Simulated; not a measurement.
ZrNbCN: convergence with scf exx energy threshold

The system is ZrNbCN.

```
Nb Zr N C
1.0
     1.61401    0.93185    5.30241
    -1.61401    0.93185    5.30241
     0.00000   -1.86370    5.30241
Nb Zr N C
1 1 1 1
Direct
  0.25322 0.25322 0.25322
  0.74765 0.74765 0.74765
  0.50240 0.50240 0.50240
  0.99672 0.99672 0.99672
```

The cell comes from a database or a generator and needn't be the stable form of this composition.

```yaml
Program: an electronic-structure code
Task: convergence study
Functional: PBE0
Potentials_or_basis: built-in PAW
Cutoff: "420 eV (not typed: the program's choice for these potentials)"
k_mesh: 5 × 5 × 5
Occupations: gaussian, width 0.05 eV
Spin: no spin polarisation
```

These are the settings of the first run; the series varies scf exx energy threshold, with any setting tied to it.

Hardware: 2 threads of Arm Neoverse V1, with other jobs on the host.

```csv
scf exx energy threshold,"energy less the tightest run, at zero smearing (meV/atom)",SCF cycles,CPU time (s),peak memory (GiB)
0.01,0.00,37,100,1.6
0.001,0.00,37,100,1.6
0.0001,0.00,37,100,1.6
1e-05,0.00,37,100,1.6
1e-06,0.00,36,100,1.6
1e-07,0.00,37,100,1.6
```

Against the tightest run, the energy stays within 1 meV/atom from 0.01 on. The tightest run that finished is the yardstick and may itself not be fully converged.

Caveat, for the tightest run too: the k mesh is coarse (spacing up to 0.46 Å⁻¹), so the values aren't converged, least of all with exact exchange.
